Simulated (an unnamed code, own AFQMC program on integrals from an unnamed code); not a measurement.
# The aluminium atom (doublet): AFQMC on the coupled-cluster ladder, def2-TZVPP

How near does AFQMC come to the top of the ladder for the aluminium atom (doublet)?

The runs use the unnamed code, Gaussian basis, and an in-house AFQMC program on its integrals; all values are calculated; def2-TZVPP, frozen cores.

To be run: Full CI; PBE (unrestricted); CCSD(T) on UHF; r2SCAN (unrestricted); PBE0 (unrestricted); B3LYP (unrestricted); Full CI; wB97M-V (unrestricted); B2PLYP (unrestricted); Full CI (quartet); Phaseless AFQMC, CISD trial on UHF; Phaseless AFQMC, single-determinant trial on UHF; Free-projection AFQMC, CISD trial on UHF.

**1. The atom**

A free atom, in its lowest state of this spin that the program finds.

1 atom, charge 0, spin multiplicity 2.

**2. Full CI**

Input file in.yaml:

```yaml
crystal:
  periodic: [false, false, false]
  atoms:
    - {symbol: Al, position_ang: [0.000000, 0.000000, 0.000000]}
basis:
  gaussian: {orbitals: def2-TZVPP}
magnetization: {spin_polarized: false, initial_magnetization: 1}
correlation: {method: fci, electrons: outside_noble_gas}
```

Run with:

```
$ dft run in.yaml --threads 1 --pin off --events-out ev --progress --plain --max-ram 24576MiB --backend cuda --devices 0, --max-vram 18GiB
```

What it wrote:

```text
Functional definition: HF
  name "HF"
  cite "Fock, Z. Phys. 61, 126 (1930) doi:10.1007/BF01340294"
  parent pbe
  exchange = exact_x
  correlation = 0
378 factors; integrals over basis functions are off by at most 3.5e-8 eV
mean field evaluation 1: about -6581.4949 eV, gradient 2.3e0 eV
mean field evaluation 2: about -6581.4949 eV, gradient 2.3e0 eV
mean field evaluation 4: about -6581.6309 eV, gradient 2.8e-1 eV
mean field evaluation 8: about -6581.6307 eV, gradient 7.6e-7 eV
mean field evaluation 16: about -6581.6307 eV, gradient 1.4e-3 eV
mean field -6581.63067209 eV, -241.8704660099 hartree, gradient 7.8e-7 eV, S^2 0.750000; 3 other end points of the search recorded, 0 dependent functions left out
mean field evaluation 32: about -6581.5313 eV, gradient 2.9e0 eV
5 core orbitals not correlated: weight in the atoms' cores, before any rotation towards them, 1.000 or more for the frozen orbitals, at most 0.000 for the correlated occupied ones
reference -6581.63067209 eV, -241.8704660099 hartree; 2, 1 occupied and 35, 36 virtual orbitals, 378 factors
state -6583.16234879 eV, -241.9267540904 hartree
Total energy: -6583.16234879 eV, -241.9267540904 hartree
```

It took 3.4 s on 1 × NVIDIA H100 80GB HBM3 with 1 thread of AMD EPYC 7R13 (Zen 3), shared host; peak host memory 1.5 GiB.

From the report: 3,138 determinants, symmetry B3u.

**3. PBE (unrestricted)**

Input file in.yaml:

```yaml
crystal:
  periodic: [false, false, false]
  atoms:
    - {symbol: Al, position_ang: [0.000000, 0.000000, 0.000000]}
basis:
  gaussian: {orbitals: def2-TZVPP}
magnetization: {spin_polarized: true, initial_magnetization: 1}
hamiltonian: {xc: {name: PBE}}
output: {orbitals: {seedname: orbitals}}
```

Run with:

```
$ dft run in.yaml --threads 1 --pin off --events-out ev --progress --plain --max-ram 8192MiB --backend cpu
```

What it wrote:

```text
Functional definition: PBE
  name "PBE"
  cite "Perdew, Burke & Ernzerhof, Phys. Rev. Lett. 77, 3865 (1996) doi:10.1103/PhysRevLett.77.3865"
  parent pbe
  parameter kappa = 0.804
  parameter beta = 0.06672455060314922
  exchange = pbe_x(kappa = kappa, mu = beta*pi^2/3)
  correlation = pbe_c(beta = beta)
269 factors; their error is unknown
mean field evaluation 1: about -6591.2992 eV, gradient 1.9e0 eV
mean field evaluation 2: about -6591.3491 eV, gradient 5.4e-1 eV
mean field evaluation 4: about -6591.3525 eV, gradient 5.5e-2 eV
mean field evaluation 8: about -6591.3497 eV, gradient 3.6e-4 eV
mean field evaluation 16: about -6591.3497 eV, gradient 1.3e-4 eV
mean field evaluation 32: about -6591.3497 eV, gradient 2.5e-5 eV
mean field -6591.34970989 eV, -242.2276340610 hartree, gradient 1.2e-5 eV, S^2 0.755310; 4 other end points of the search recorded, 0 dependent functions left out
reference -6591.34973474 eV, -242.2276349745 hartree; 7, 6 occupied and 35, 36 virtual orbitals, 269 factors
Total energy: -6591.34973474 eV, -242.2276349745 hartree
```

Wall time 1 s (1 thread of AMD EPYC 7R13 (Zen 3), shared host); peak memory 1.5 GiB.

From the report: ⟨S²⟩ of the determinant 0.755 (pure doublet: 0.75).

**4. CCSD(T) on UHF**

in.yaml: that of step 3 with these lines changed.

```diff
@@ -7,3 +7,2 @@
 magnetization: {spin_polarized: true, initial_magnetization: 1}
-hamiltonian: {xc: {name: PBE}}
-output: {orbitals: {seedname: orbitals}}
+correlation: {method: ccsd_t, electrons: outside_noble_gas, hamiltonian_folder: ham}
```

Run with:

```
$ dft run in.yaml --threads 1 --pin off --events-out ev --progress --plain --max-ram 24576MiB --backend cuda --devices 0, --max-vram 18GiB
```

What it wrote:

```text
Functional definition: HF
  name "HF"
  cite "Fock, Z. Phys. 61, 126 (1930) doi:10.1007/BF01340294"
  parent pbe
  exchange = exact_x
  correlation = 0
256 factors; integrals over basis functions are off by at most 1.0e-4 eV
mean field evaluation 1: about -6581.5313 eV, gradient 2.9e0 eV
mean field evaluation 2: about -6581.5319 eV, gradient 2.9e0 eV
mean field evaluation 4: about -6581.7378 eV, gradient 2.5e-1 eV
mean field evaluation 8: about -6581.7375 eV, gradient 2.0e-6 eV
mean field evaluation 16: about -6581.7374 eV, gradient 8.3e-2 eV
mean field evaluation 32: about -6581.7375 eV, gradient 4.4e-7 eV
mean field evaluation 64: about -6581.7375 eV, gradient 4.2e-4 eV
mean field -6581.73751498 eV, -241.8743924137 hartree, gradient 1.3e-6 eV, S^2 0.769946; 6 other end points of the search recorded, 0 dependent functions left out
5 core orbitals not correlated: weight in the atoms' cores, before any rotation towards them, 1.000 or more for the frozen orbitals, at most 0.000 for the correlated occupied ones
reference -6581.73751498 eV, -241.8743924137 hartree; 2, 1 occupied and 35, 36 virtual orbitals, 256 factors
second order -0.96861176 eV of doubles, -0.00000000 eV of singles
cycle   1  -1.21667762 eV  change   -2.5e-1 eV  update   6.0e-2
cycle   2  -1.36997529 eV  change   -1.5e-1 eV  update   2.8e-2
cycle   3  -1.37899220 eV  change   -9.0e-3 eV  update   5.9e-3
cycle   4  -1.38206782 eV  change   -3.1e-3 eV  update   1.3e-3
cycle   5  -1.38109538 eV  change    9.7e-4 eV  update   2.3e-4
cycle   6  -1.38146426 eV  change   -3.7e-4 eV  update   6.7e-5
cycle   7  -1.38135576 eV  change    1.1e-4 eV  update   2.0e-5
cycle   8  -1.38138326 eV  change   -2.7e-5 eV  update   5.9e-6
cycle   9  -1.38138277 eV  change    4.9e-7 eV  update   8.3e-7
perturbative correction -0.03104414 eV, -0.0011408512 hartree
Total energy: -6583.14994190 eV, -241.9262981454 hartree
```

It took 2.5 s on 1 × NVIDIA H100 80GB HBM3 with 1 thread of AMD EPYC 7R13 (Zen 3), shared host; peak host memory 1.5 GiB.

From the report: ⟨S²⟩ of the determinant 0.770 (pure doublet: 0.75); correlation -1.4124 eV; T1 0.018; largest double amplitude 0.10.

This run also writes the integrals to the folder ham.

**5. r2SCAN (unrestricted)**

in.yaml: that of step 4 with these lines changed.

```diff
@@ -7,2 +7,2 @@
 magnetization: {spin_polarized: true, initial_magnetization: 1}
-correlation: {method: ccsd_t, electrons: outside_noble_gas, hamiltonian_folder: ham}
+hamiltonian: {xc: {name: r2SCAN}}
```

Run with:

```
$ dft run in.yaml --threads 1 --pin off --events-out ev --progress --plain --max-ram 8192MiB --backend cpu
```

What it wrote:

```text
Functional definition: r2SCAN
  name "r2SCAN"
  cite "Furness, Kaplan, Ning, Perdew & Sun, J. Phys. Chem. Lett. 11, 8208 (2020) doi:10.1021/acs.jpclett.0c02405"
  cite "Furness, Kaplan, Ning, Perdew & Sun, J. Phys. Chem. Lett. 11, 9248 (2020) doi:10.1021/acs.jpclett.0c03077"
  parent r2scan
  parameter k0 = 0.174
  parameter k1 = 0.065
  parameter a1 = 4.9479
  exchange = r2scan_x(k0 = k0, k1 = k1, a1 = a1)
  correlation = r2scan_c
269 factors; their error is unknown
mean field evaluation 1: about -6594.0778 eV, gradient 2.1e0 eV
mean field evaluation 2: about -6594.1494 eV, gradient 6.2e-1 eV
mean field evaluation 4: about -6594.1543 eV, gradient 3.6e-2 eV
mean field evaluation 8: about -6594.1518 eV, gradient 1.3e-3 eV
mean field evaluation 16: about -6594.1518 eV, gradient 3.3e-2 eV
mean field evaluation 32: about -6594.1525 eV, gradient 4.4e-3 eV
mean field -6594.15184742 eV, -242.3306107161 hartree, gradient 2.1e-5 eV, S^2 0.762246; 9 other end points of the search recorded, 0 dependent functions left out
reference -6594.15185897 eV, -242.3306111404 hartree; 7, 6 occupied and 35, 36 virtual orbitals, 269 factors
Total energy: -6594.15185897 eV, -242.3306111404 hartree
```

It took 3 s on 1 thread of AMD EPYC 7R13 (Zen 3), shared host; peak memory 1.5 GiB.

From the report: ⟨S²⟩ of the determinant 0.762 (pure doublet: 0.75).

**6. PBE0 (unrestricted)**

in.yaml: that of step 5 with these lines changed.

```diff
@@ -7,2 +7,3 @@
 magnetization: {spin_polarized: true, initial_magnetization: 1}
-hamiltonian: {xc: {name: r2SCAN}}
+hamiltonian: {xc: {name: PBE0}}
+output: {orbitals: {seedname: orbitals}}
```

Launched as before.

What it wrote:

```text
Functional definition: PBE0
  name "PBE0"
  cite "Adamo & Barone, J. Chem. Phys. 110, 6158 (1999) doi:10.1063/1.478522"
  cite "Perdew, Burke & Ernzerhof, Phys. Rev. Lett. 77, 3865 (1996) doi:10.1103/PhysRevLett.77.3865"
  parent pbe
  parameter a = 0.25
  parameter kappa = 0.804
  parameter beta = 0.06672455060314922
  exchange = (1 - a)*pbe_x(kappa = kappa, mu = beta*pi^2/3) + a*exact_x
  correlation = pbe_c(beta = beta)
300 factors; their error is unknown
mean field evaluation 1: about -6591.8708 eV, gradient 1.8e0 eV
mean field evaluation 2: about -6591.9167 eV, gradient 4.5e-1 eV
mean field evaluation 4: about -6591.9205 eV, gradient 3.8e-2 eV
mean field evaluation 8: about -6591.9307 eV, gradient 6.5e-4 eV
mean field -6591.93069081 eV, -242.2489847163 hartree, gradient 4.6e-5 eV, S^2 0.757228; 0 other end points of the search recorded, 0 dependent functions left out
reference -6591.93070944 eV, -242.2489854009 hartree; 7, 6 occupied and 35, 36 virtual orbitals, 300 factors
Total energy: -6591.93070944 eV, -242.2489854009 hartree
```

Run time: 0.39 s. Hardware: 1 thread of AMD EPYC 7R13 (Zen 3), shared host; peak memory 1.5 GiB.

From the report: ⟨S²⟩ of the determinant 0.757 (pure doublet: 0.75).

**7. B3LYP (unrestricted)**

in.yaml: that of step 6 with these lines changed.

```diff
@@ -7,3 +7,2 @@
 magnetization: {spin_polarized: true, initial_magnetization: 1}
-hamiltonian: {xc: {name: PBE0}}
-output: {orbitals: {seedname: orbitals}}
+hamiltonian: {xc: {name: B3LYP}}
```

Launched as before.

What it wrote:

```text
Functional definition: B3LYP
  name "B3LYP"
  cite "Stephens, Devlin, Chabalowski & Frisch, J. Phys. Chem. 98, 11623 (1994) doi:10.1021/j100096a001"
  cite "Becke, Phys. Rev. A 38, 3098 (1988) doi:10.1103/PhysRevA.38.3098"
  cite "Lee, Yang & Parr, Phys. Rev. B 37, 785 (1988) doi:10.1103/PhysRevB.37.785"
  cite "Vosko, Wilk & Nusair, Can. J. Phys. 58, 1200 (1980) doi:10.1139/p80-159"
  parameter a0 = 0.2
  parameter ax = 0.72
  parameter ac = 0.81
  exchange = (1 - a0 - ax)*slater_x + ax*b88_x + a0*exact_x
  correlation = (1 - ac)*vwn_rpa_c + ac*lyp_c
293 factors; their error is unknown
mean field evaluation 1: about -6595.6554 eV, gradient 1.7e0 eV
mean field evaluation 2: about -6595.6925 eV, gradient 5.4e-1 eV
mean field evaluation 4: about -6595.6950 eV, gradient 3.0e-2 eV
mean field evaluation 8: about -6595.7026 eV, gradient 3.4e-4 eV
mean field evaluation 16: about -6595.7026 eV, gradient 1.2e-4 eV
mean field -6595.70262172 eV, -242.3876006202 hartree, gradient 2.5e-5 eV, S^2 0.754869; 1 other end points of the search recorded, 0 dependent functions left out
reference -6595.70276698 eV, -242.3876059585 hartree; 7, 6 occupied and 35, 36 virtual orbitals, 293 factors
Total energy: -6595.70276698 eV, -242.3876059585 hartree
```

It took 0.61 s on 1 thread of AMD EPYC 7R13 (Zen 3), shared host; peak memory 1.5 GiB.

From the report: ⟨S²⟩ of the determinant 0.755 (pure doublet: 0.75).

**8. Full CI**

Input file in.yaml:

```yaml
hamiltonian:
  integrals:
    folder: ../ham
correlation: {method: fci}
```

Run with:

```
$ dft run in.yaml --threads 1 --pin off --events-out ev --progress --plain --max-ram 24576MiB --backend cuda --devices 0, --max-vram 18GiB
```

What it wrote:

```text
Functional definition: HF
  name "HF"
  cite "Fock, Z. Phys. 61, 126 (1930) doi:10.1007/BF01340294"
  parent pbe
  exchange = exact_x
  correlation = 0
reference -6581.73751498 eV, -241.8743924137 hartree; 2, 1 occupied and 35, 36 virtual orbitals, 256 factors
state -6583.16293611 eV, -241.9267756738 hartree
Total energy: -6583.16293611 eV, -241.9267756738 hartree
```

It took 3.8 s on 1 × NVIDIA H100 80GB HBM3 with 1 thread of AMD EPYC 7R13 (Zen 3), shared host; peak host memory 1.5 GiB.

From the report: 3,138 determinants.

**9. wB97M-V (unrestricted)**

Input file in.yaml:

```yaml
crystal:
  periodic: [false, false, false]
  atoms:
    - {symbol: Al, position_ang: [0.000000, 0.000000, 0.000000]}
basis:
  gaussian: {orbitals: def2-TZVPP}
magnetization: {spin_polarized: true, initial_magnetization: 1}
hamiltonian: {xc: {name: wB97M-V}}
output: {orbitals: {seedname: orbitals}}
```

Run with:

```
$ dft run in.yaml --threads 1 --pin off --events-out ev --progress --plain --max-ram 8192MiB --backend cpu
```

What it wrote:

```text
Functional definition: wB97M-V
  name "wB97M-V"
  cite "Mardirossian & Head-Gordon, J. Chem. Phys. 144, 214110 (2016) doi:10.1063/1.4952647"
  cite "Becke, J. Chem. Phys. 107, 8554 (1997) doi:10.1063/1.475007"
  cite "Vydrov & Van Voorhis, J. Chem. Phys. 133, 244103 (2010) doi:10.1063/1.3521275"
  # Of w^i u^j: cxij and so on, Table III.
  parameter omega = 0.3/bohr
  parameter cx = 0.15
  parameter cx01 = 1.007
  parameter cx10 = 0.259
  parameter css00 = 0.443
  parameter css04 = -1.437
  parameter css10 = -4.535
  parameter css20 = -3.390
  parameter css43 = 4.278
  parameter cos00 = 1.000
  parameter cos10 = 1.358
  parameter cos20 = 2.924
  parameter cos21 = -8.812
  parameter cos60 = -1.390
  parameter cos61 = 9.142
  parameter b = 6.0
  parameter c = 0.01
  gx(w, u) = 1 - cx + cx01*u + cx10*w
  gss(w, u) = css00 + css04*u^4 + css10*w + css20*w^2 + css43*w^4*u^3
  gos(w, u) = cos00 + cos10*w + (cos20 + cos21*u)*w^2 + (cos60 + cos61*u)*w^6
  exchange = spin_sum(e_x_unif_sr(omega)*gx(b97_w, b97_u_x)) + cx*exact_x_sr(omega) + exact_x_lr(omega)
  correlation = spin_sum(e_c_pw_mod_same_spin*gss(b97_w, b97_u_same))
      + integral(e_c_pw_mod_opposite_spin*gos(b97_w_opposite, b97_u_opposite)) + vv10(b, c)
272 factors; their error is unknown
63 factors; integrals over basis functions are off by at most 1.1e-4 eV
mean field evaluation 1: about -6594.5651 eV, gradient 1.6e0 eV
mean field evaluation 2: about -6594.5998 eV, gradient 4.9e-1 eV
mean field evaluation 4: about -6594.6038 eV, gradient 3.8e-2 eV
mean field evaluation 8: about -6594.6090 eV, gradient 1.1e-3 eV
mean field -6594.60895481 eV, -242.3474091026 hartree, gradient 1.4e-5 eV, S^2 0.750956; 0 other end points of the search recorded, 0 dependent functions left out
reference -6594.60897943 eV, -242.3474100075 hartree; 7, 6 occupied and 35, 36 virtual orbitals, 272 factors
Total energy: -6594.60897943 eV, -242.3474100075 hartree
```

Wall time 1.2 s (1 thread of AMD EPYC 7R13 (Zen 3), shared host); peak memory 1.5 GiB.

From the report: ⟨S²⟩ of the determinant 0.751 (pure doublet: 0.75).

(Part 1 of 2 ends here.)
